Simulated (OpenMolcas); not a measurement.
# Ni³⁺ among point charges: CASSCF and CASPT2 levels and susceptibility

How does a field of 5 point charges split the states of Ni³⁺, and what χT follows?

Method: state-averaged CASSCF and CASPT2, spin-orbit coupling by RASSI with atomic mean-field integrals. Code: OpenMolcas 26.06.

## (1) The system

```
Species                           : Ni³⁺ (nickel, Z = 28, 25 electrons)
Basis                             : ANO-RCC-VTZP [6s5p3d2f1g], 59 functions
Scalar Hamiltonian                : DKH2, point nucleus
Inactive shells                   : 1s 2s 2p 3s 3p
Active space                      : 7 electrons in 5 orbitals (3d)
Some configurations of this space : 3d⁷
Orbitals                          : optimised for each spin and parity, averaged over all roots
```

Outer shells as boxes (Hund's rule):

3d7
```
3d [↑↓][↑↓][↑ ][↑ ][↑ ]
```

The ion sits among 5 point charges of -1.5 e arranged as a square pyramid (C4v), 1.75 Å from the ion, with the axial distance 2.030 Å.

Each step is its own input file, run in one work folder so that later steps find the files of earlier ones. Labels, J, g values, rates, χT and fits are worked out afterwards by a script from the matrices that RASSI stores.

## (2) One- and two-electron integrals

a.inp

```
&GATEWAY
Coord
1

Ni 0.0 0.0 0.0
Basis=ANO-RCC-VTZP
Group=NoSym
NoMove
AngMom=0.0 0.0 0.0
AMFI
XField
5 Angstrom 0
1.750000 0.000000 0.000000 -1.500000
0.000000 1.750000 0.000000 -1.500000
-1.750000 0.000000 0.000000 -1.500000
0.000000 -1.750000 0.000000 -1.500000
0.000000 0.000000 2.030000 -1.500000
&SEWARD
```

Started as:

```bash
> OMP_NUM_THREADS=1 MOLCAS_MEM=1689 MOLCAS_PROJECT=a pymolcas a.inp > a.log
```

Log:

```text
Basis set label: NI.ANO-RCC...6S5P3D2F1G.

      Electronic valence basis set:
      ------------------
      Associated Effective Charge  28.000000 au
      Associated Actual Charge     28.000000 au
      Nuclear Model: Point charge

      Shell  nPrim  nBasis  Cartesian Spherical Contaminant
         s      21       6        X
         p      15       5        X
         d      10       3                 X
         f       6       2                 X
         g       4       1                 X
                  Relativistic Douglas-Kroll-Hess integrals:
                    - DKH order of Hamiltonian: 2
                    - DKH order of Properties : 0
                  Atomic mean-field integrals
```

## (3) CASSCF: quartets, 10 roots

a.inp

```
&RASSCF
FileOrb=start.orb
Symmetry=1
Spin=4
nActEl=7 0 0
Inactive=9
Ras2=5
CIRoot=10 10 1
SDav=10
CIMx=300
Iter=120 100
PrWF=0.3
OrbListing=Nothing
MaxOrb=0
>>> COPY $Project.JobIph JOB001
```

Started as:

```bash
> OMP_NUM_THREADS=1 MOLCAS_MEM=1689 MOLCAS_PROJECT=a pymolcas a.inp > a.log
```

start.orb holds the contracted functions of the basis, ordered by shell, or the orbitals of the step before.

Log:

```text
Wave function specifications:
      -----------------------------

      Number of closed shell electrons          18
      Number of electrons in active shells       7
      Max number of holes in RAS1 space          0
      Max nr of electrons in RAS3 space          0
      Number of inactive orbitals                9
      Number of active orbitals                  5
      Number of secondary orbitals              45
      Spin quantum number                      1.5
      State symmetry                             1
Orbital specifications:
      -----------------------

      Symmetry species                           1
                                                 a
      Frozen orbitals                            0
      Inactive orbitals                          9
      Active orbitals                            5
      RAS1 orbitals                              0
      RAS2 orbitals                              5
      RAS3 orbitals                              0
      Secondary orbitals                        45
      Deleted orbitals                           0
      Number of basis functions                 59
      Number of CSFs                            10
      Number of root(s) required                10
      Iter CI   SX   CI       RASSCF       Energy    max ROT     max BLB   max BLB  Level Ln srch  Step   QN
          iter iter root      energy       change     param      element    value   shift minimum  type update
 Nr of preliminary CI iterations:   1
      Total energies have been shifted. Add                -1000.00 au
        1   1   12    0  -523.15419466    0.00E+00   1.79E-01*  14  31 1  6.95E-01*  0.00   0.00    SX    NO
        2   1   15    0  -523.51841437   -3.64E-01* -5.39E-02    9  23 1  4.12E-01*  0.13   0.00    SX    NO
        3   1   14    0  -523.57870922   -6.03E-02* -5.08E-02    7  21 1 -2.12E-01*  0.00   0.00    SX    NO
        4   1   15    0  -523.59587629   -1.72E-02* -3.73E-02    9  23 1  1.59E-01*  0.04   0.00    SX    NO
        5   1   14    0  -523.60407708   -8.20E-03* -1.47E-02    8  22 1 -1.14E-01*  0.00   0.58    LS   YES
        6   1   12    0  -523.61381448   -9.74E-03* -1.68E-03    7  21 1 -6.62E-03*  0.00   1.07    QN   YES
        7   1   10    0  -523.61386968   -5.52E-05* -3.90E-04   12  17 1 -4.17E-04*  0.00   0.98    QN   YES
        8   1    8    0  -523.61387007   -3.90E-07*  1.45E-04   12  16 1  1.07E-04*  0.00   1.11    QN   YES
        9   1    6    0  -523.61387009   -2.53E-08*  2.72E-05   12  16 1 -2.05E-05   0.00   0.90    QN   YES
       10   1    4    0  -523.61387009   -8.93E-10   2.25E-06    9  23 1 -2.67E-06   0.00   0.93    QN   YES
      Convergence after 10 iterations
       11   1    4    0  -523.61387009   -1.59E-11   2.25E-06   11  39 1 -4.65E-07   0.00   0.93    QN   YES
      Natural orbitals and occupation numbers for root  1
      sym 1:   1.083736   1.916264   1.000000   1.916264   1.083736
      Natural orbitals and occupation numbers for root  2
      sym 1:   1.888996   1.888996   1.000000   1.111004   1.111004
      Natural orbitals and occupation numbers for root  3
      sym 1:   1.111004   1.000000   1.888996   1.888996   1.111004
::    RASSCF root number  1 Total energy:  -1523.65762614
::    RASSCF root number  2 Total energy:  -1523.65300897
::    RASSCF root number  3 Total energy:  -1523.65300897
::    RASSCF root number  4 Total energy:  -1523.64630806
::    RASSCF root number  5 Total energy:  -1523.63532780
::    RASSCF root number  6 Total energy:  -1523.63532780
::    RASSCF root number  7 Total energy:  -1523.63168062
::    RASSCF root number  8 Total energy:  -1523.55525535
::    RASSCF root number  9 Total energy:  -1523.55525535
::    RASSCF root number 10 Total energy:  -1523.51590185
```

## (4) Reference wave functions, doublets, 40 roots

a.inp

```
&RASSCF
FileOrb=start.orb
Symmetry=1
Spin=2
nActEl=7 0 0
Inactive=9
Ras2=5
CIRoot=40 40 1
SDav=40
CIMx=300
Iter=120 100
PrWF=0.3
OrbListing=Nothing
MaxOrb=0
>>> COPY $Project.JobIph JOB002
```

Log:

```text
Wave function specifications:
      -----------------------------

      Number of closed shell electrons          18
      Number of electrons in active shells       7
      Max number of holes in RAS1 space          0
      Max nr of electrons in RAS3 space          0
      Number of inactive orbitals                9
      Number of active orbitals                  5
      Number of secondary orbitals              45
      Spin quantum number                      0.5
      State symmetry                             1
Orbital specifications:
      -----------------------

      Symmetry species                           1
                                                 a
      Frozen orbitals                            0
      Inactive orbitals                          9
      Active orbitals                            5
      RAS1 orbitals                              0
      RAS2 orbitals                              5
      RAS3 orbitals                              0
      Secondary orbitals                        45
      Deleted orbitals                           0
      Number of basis functions                 59
      Number of CSFs                            40
      Number of root(s) required                40
      Iter CI   SX   CI       RASSCF       Energy    max ROT     max BLB   max BLB  Level Ln srch  Step   QN
          iter iter root      energy       change     param      element    value   shift minimum  type update
 Nr of preliminary CI iterations:   1
      Total energies have been shifted. Add                -1000.00 au
        1   1   14    0  -523.47202286    0.00E+00   5.85E-03   13  30 1 -1.40E-02*  0.00   0.00    SX    NO
        2   1   12    0  -523.47229609   -2.73E-04* -2.53E-03    7  23 1 -1.37E-02*  0.00   0.00    SX    NO
        3   1   12    0  -523.47234085   -4.48E-05* -2.05E-03    7  23 1  8.76E-03*  0.00   0.00    SX    NO
        4   1   12    0  -523.47236574   -2.49E-05* -1.58E-03    7  23 1 -7.10E-03*  0.00   0.00    SX    NO
        5   1   12    0  -523.47238083   -1.51E-05* -6.86E-04    7  23 1  5.47E-03*  0.00   0.56    LS   YES
        6   1    6    0  -523.47240366   -2.28E-05* -7.13E-06   12  34 1  2.10E-05   0.00   1.00    QN   YES
        7   1    4    0  -523.47240366   -1.16E-09   2.52E-06    6  17 1  5.28E-06   0.00   1.12    QN   YES
      Convergence after  7 iterations
        8   1    4    0  -523.47240366   -3.64E-11   2.52E-06   12  40 1  6.42E-07   0.00   1.12    QN   YES
      Natural orbitals and occupation numbers for root  1
      sym 1:   1.711630   1.815293   1.815293   1.157122   0.500661
      Natural orbitals and occupation numbers for root  2
      sym 1:   1.166823   1.735224   1.735224   1.264743   1.097985
      Natural orbitals and occupation numbers for root  3
      sym 1:   1.728532   1.687101   1.268625   1.640120   0.675623
::    RASSCF root number  1 Total energy:  -1523.55944370
::    RASSCF root number  2 Total energy:  -1523.55515004
::    RASSCF root number  3 Total energy:  -1523.55292310
::    RASSCF root number  4 Total energy:  -1523.55292310
::    RASSCF root number  5 Total energy:  -1523.54868994
::    RASSCF root number  6 Total energy:  -1523.54465680
::    RASSCF root number  7 Total energy:  -1523.54465680
::    RASSCF root number  8 Total energy:  -1523.54426840
::    RASSCF root number  9 Total energy:  -1523.54242644
::    RASSCF root number 10 Total energy:  -1523.53574208
::    RASSCF root number 11 Total energy:  -1523.53574208
::    RASSCF root number 12 Total energy:  -1523.52332881
::    RASSCF root number 13 Total energy:  -1523.52100924
::    RASSCF root number 14 Total energy:  -1523.52100924
::    RASSCF root number 15 Total energy:  -1523.51779099
::    RASSCF root number 16 Total energy:  -1523.51667722
::    RASSCF root number 17 Total energy:  -1523.51071600
::    RASSCF root number 18 Total energy:  -1523.51071600
::    RASSCF root number 19 Total energy:  -1523.50800884
::    RASSCF root number 20 Total energy:  -1523.50547408
::    RASSCF root number 21 Total energy:  -1523.49995886
::    RASSCF root number 22 Total energy:  -1523.49829629
::    RASSCF root number 23 Total energy:  -1523.49829629
::    RASSCF root number 24 Total energy:  -1523.49706236
::    RASSCF root number 25 Total energy:  -1523.49671680
::    RASSCF root number 26 Total energy:  -1523.49619936
::    RASSCF root number 27 Total energy:  -1523.49206742
::    RASSCF root number 28 Total energy:  -1523.49206742
::    RASSCF root number 29 Total energy:  -1523.42100070
::    RASSCF root number 30 Total energy:  -1523.42100070
```

## (5) RASSI: spin-orbit coupling between the states

a.inp

```
&RASSI
NrOfJobIphs=2 10 40
1 2 3 4 5 6 7 8 9 10
1 2 3 4 5 6 7 8 9 10 11 12 13 14 15 16 17 18 19 20 21 22 23 24 25 26 27
28 29 30 31 32 33 34 35 36 37 38 39 40
IphNames
JOB001
JOB002
EJob
SpinOrbit
DIPRint=1.0
SOCoupling=1000.0
Subsets=2
Property=9
'ANGMOM' 1 'ANGMOM' 2 'ANGMOM' 3 'MLTPL  1' 1 'MLTPL  1' 2 'MLTPL  1' 3
'AMFI' 1 'AMFI' 2 'AMFI' 3
SOProperty=3
'ANGMOM' 1 'ANGMOM' 2 'ANGMOM' 3
```

Log:

```text
SPIN-FREE ENERGIES:
  (Shifted by EMIN (a.u.) =      -1523.6576261356)

 SF State       Relative EMIN(au)   Rel lowest level(eV)    D:o, cm**(-1)      L_eff

     1             0.0000000000        0.0000000000              0.0000         3.0
     2             0.0046171648        0.1256394555           1013.3505         3.0
     3             0.0046171648        0.1256394555           1013.3505         3.0
     4             0.0113180743        0.3079804918           2484.0302         3.0
     5             0.0222983320        0.6067685234           4893.9182         3.0
     6             0.0222983320        0.6067685234           4893.9182         3.0
     7             0.0259455171        0.7060134863           5694.3828         3.0
    11             0.0981824401        2.6716802990          21548.5548         4.1
     9             0.1023707856        2.7856509875          22467.7904         1.1
     8             0.1023707856        2.7856509875          22467.7904         1.1
    12             0.1024760976        2.7885166735          22490.9037         4.1
    13             0.1047030343        2.8491147083          22979.6599         4.0
    14             0.1047030343        2.8491147083          22979.6599         4.0
    15             0.1089361933        2.9643048311          23908.7309         4.0
    16             0.1129693397        3.0740523353          24793.9042         4.2
    17             0.1129693397        3.0740523353          24793.9042         4.2
    18             0.1133577387        3.0846212122          24879.1479         4.0
    19             0.1151996930        3.1347433426          25283.4102         4.0
    20             0.1218840520        3.3166340174          26750.4574         4.5
    21             0.1218840520        3.3166340174          26750.4574         4.5
    22             0.1342973295        3.6544165042          29474.8569         3.2
    23             0.1366168927        3.7175350361          29983.9422         2.4
    24             0.1366168927        3.7175350361          29983.9422         2.4
    25             0.1398351503        3.8051082858          30690.2681         3.9
    26             0.1409489202        3.8354155090          30934.7123         4.8
    10             0.1417242846        3.8565142483          31104.8851         1.1
    27             0.1469101341        3.9976284034          32243.0475         4.9
    28             0.1469101341        3.9976284034          32243.0475         4.9
    29             0.1496172970        4.0712940580          32837.2011         4.8
    30             0.1521520599        4.1402684695          33393.5173         2.3
    31             0.1576672758        4.2903451396          34603.9672         4.8
    32             0.1593298418        4.3355858668          34968.8583         4.8
    33             0.1593298418        4.3355858668          34968.8583         4.8
    34             0.1605637769        4.3691629503          35239.6757         2.3
    35             0.1609093311        4.3785659596          35315.5161         2.3
    36             0.1614267718        4.3926462390          35429.0812         4.8
    37             0.1655587107        4.5050820234          36335.9370         1.7
    38             0.1655587107        4.5050820234          36335.9370         1.7
    39             0.2366254370        6.4389061622          51933.2806         3.0
    40             0.2366254370        6.4389061622          51933.2806         3.0
Eigenvalues of complex Hamiltonian:
   -----------------------------------
  (Shifted by EMIN (a.u.) =      -1523.6576261356)

 SO State       Relative EMIN(au)   Rel lowest level(eV)    D:o, cm**(-1)     J-value

     1            -0.0031895113        0.0000000000              0.0000         4.3
     2            -0.0031895113        0.0000000000              0.0000         4.3
     3            -0.0021011283        0.0296164106            238.8725         3.9
     4            -0.0021011283        0.0296164106            238.8725         3.9
     5             0.0021714108        0.1458781217           1176.5864         3.4
     6             0.0021714108        0.1458781217           1176.5864         3.4
     7             0.0046136682        0.2123353318           1712.5999         3.2
     8             0.0046136682        0.2123353318           1712.5999         3.2
     9             0.0049009875        0.2201536873           1775.6592         2.8
    10             0.0049009875        0.2201536873           1775.6592         2.8
    11             0.0071378604        0.2810221017           2266.5961         2.2
    12             0.0071378604        0.2810221017           2266.5961         2.2
    13             0.0109895299        0.3858313661           3111.9398         2.3
    14             0.0109895299        0.3858313661           3111.9398         2.3
    15             0.0124282050        0.4249797113           3427.6925         2.3
    16             0.0124282050        0.4249797113           3427.6925         2.3
    17             0.0178900547        0.5736042129           4626.4300         1.9
    18             0.0178900547        0.5736042129           4626.4300         1.9
    19             0.0203202205        0.6397323944           5159.7897         2.4
    20             0.0203202205        0.6397323944           5159.7897         2.4
    21             0.0220820190        0.6876733726           5546.4598         3.0
    22             0.0220820190        0.6876733726           5546.4598         3.0
    23             0.0256602683        0.7850424971           6331.7948         2.0
    24             0.0256602683        0.7850424971           6331.7948         2.0
    25             0.0272603751        0.8285836198           6682.9776         2.2
    26             0.0272603751        0.8285836198           6682.9776         2.2
    27             0.0289775310        0.8753098133           7059.8498         1.2
    28             0.0289775310        0.8753098133           7059.8498         1.2
    29             0.0966683466        2.7172707420          21916.2666         2.7
    30             0.0966683466        2.7172707420          21916.2666         2.7
    31             0.1004844685        2.8211127088          22753.8085         1.3
    32             0.1004844685        2.8211127088          22753.8085         1.3
    33             0.1010334052        2.8360500380          22874.2862         2.4
    34             0.1010334052        2.8360500380          22874.2862         2.4
    35             0.1010449164        2.8363632721          22876.8126         1.8
    36             0.1010449164        2.8363632721          22876.8126         1.8
    37             0.1020355971        2.8633210682          23094.2419         1.8
    38             0.1020355971        2.8633210682          23094.2419         1.8
    39             0.1032013971        2.8950441028          23350.1054         3.5
    40             0.1032013971        2.8950441028          23350.1054         3.5
    41             0.1032963315        2.8976273992          23370.9411         1.4
Weights of the five most important spin-orbit-free states for each spin-orbit state.

 SO State  Total energy (au)           Spin-free states, spin, and weights
 -------------------------------------------------------------------------------------------------------
    1        -0.003190       1 1.5  0.7286    3 1.5  0.1318    2 1.5  0.1318    4 1.5  0.0046   19 0.5  0.0011
    2        -0.003190       1 1.5  0.7286    3 1.5  0.1318    2 1.5  0.1318    4 1.5  0.0046   19 0.5  0.0011
    3        -0.002101       1 1.5  0.7186    2 1.5  0.1317    3 1.5  0.1317    4 1.5  0.0138    7 1.5  0.0010
    4        -0.002101       1 1.5  0.7186    3 1.5  0.1317    2 1.5  0.1317    4 1.5  0.0138    7 1.5  0.0010
    5         0.002171       2 1.5  0.4326    3 1.5  0.4326    4 1.5  0.0952    1 1.5  0.0267    7 1.5  0.0062
    6         0.002171       2 1.5  0.4326    3 1.5  0.4326    4 1.5  0.0952    1 1.5  0.0267    7 1.5  0.0062
    7         0.004614       3 1.5  0.4418    2 1.5  0.4418    4 1.5  0.0803    1 1.5  0.0262    5 1.5  0.0045
    8         0.004614       3 1.5  0.4418    2 1.5  0.4418    4 1.5  0.0803    1 1.5  0.0262    6 1.5  0.0045
    9         0.004901       2 1.5  0.3426    3 1.5  0.3426    1 1.5  0.2459    4 1.5  0.0593    7 1.5  0.0063
   10         0.004901       2 1.5  0.3426    3 1.5  0.3426    1 1.5  0.2459    4 1.5  0.0593    7 1.5  0.0063
   11         0.007138       3 1.5  0.3334    2 1.5  0.3334    1 1.5  0.2125    4 1.5  0.0823    6 1.5  0.0176
   12         0.007138       3 1.5  0.3334    2 1.5  0.3334    1 1.5  0.2125    4 1.5  0.0823    6 1.5  0.0176
```

Time for these steps: 12 s (1 thread, shared host).

Spin-free states:

| state | degeneracy | E (cm-1) | free-ion L (%) |
| --- | --- | --- | --- |
| quartet | 1 | 0 | F (97) |
| quartet | 2 | 1013 | F (98) |
| quartet | 1 | 2484 | F (100) |
| quartet | 2 | 4894 | F (99) |
| quartet | 1 | 5694 | F (100) |
| doublet | 1 | 21549 | G (78) |
| quartet | 2 | 22468 | P (97) |
| doublet | 1 | 22491 | G (88) |
| doublet | 2 | 22980 | G (83) |
| doublet | 1 | 23909 | G (93) |
| doublet | 2 | 24794 | G (74) |
| doublet | 1 | 24879 | G (97) |
| doublet | 1 | 25283 | G (96) |
| doublet | 2 | 26750 | H (61) |
| doublet | 1 | 29475 | P (58) |
| doublet | 2 | 29984 | P (49) |
| doublet | 1 | 30690 | H (57) |
| doublet | 1 | 30935 | H (83) |
| quartet | 1 | 31105 | P (97) |
| doublet | 2 | 32243 | H (93) |
| doublet | 1 | 32837 | H (92) |
| doublet | 1 | 33394 | D (90) |
| doublet | 1 | 34604 | H (88) |
| doublet | 2 | 34969 | H (91) |

With spin-orbit coupling:

```tsv
E (cm-1)	Degeneracy	2S+1	g
0.0	2	4	1.79 6.28 6.28
238.9	2	4	0.71 0.71 5.27
1177	2	4	0.38 0.38 6.73
1713	2	4	0.96 4.61 4.61
1776	2	4	0.46 0.46 3.00
2267	2	4	2.82 2.91 2.91
3112	2	4	0.52 0.52 6.61
3428	2	4	2.29 2.29 2.42
4626	2	4	0.14 0.14 10.33
5160	2	4	0.13 0.13 6.78
5546	2	4	2.31 4.70 4.70
6332	2	4	1.71 3.03 3.03
6683	2	4	0.04 0.04 4.51
7060	2	4	1.11 2.18 2.18
21916	2	2	2.65 3.46 3.46
22754	2	4	0.05 0.05 7.94
22874	2	2	1.02 3.30 3.30
22877	2	4	0.17 0.17 3.77
23094	2	4	0.17 1.58 1.58
23350	2	2	1.39 2.75 2.75
23371	2	4	1.69 1.69 3.72
24034	2	2	0.47 0.47 5.48
24751	2	2	0.51 1.17 1.17
25119	2	2	0.92 3.53 3.53
```

The table of states holds 24 of 37 computed; the rest, higher up, is left out. Principal g values are given for doublets only; a zero marks a field direction without first-order Zeeman splitting.

Powder χT (cm³ K/mol): 2.59 at 2 K, 2.63 at 5 K, 2.70 at 10 K, 2.83 at 20 K, 3.21 at 50 K, 3.73 at 100 K, 4.03 at 150 K, 4.19 at 200 K, 4.29 at 250 K, 4.35 at 300 K.

[end of part 1 of 2]

Cost: of two timed runs behind this, the shorter took 12 s of wall time and the longer 13 s, on one thread (processor not recorded).
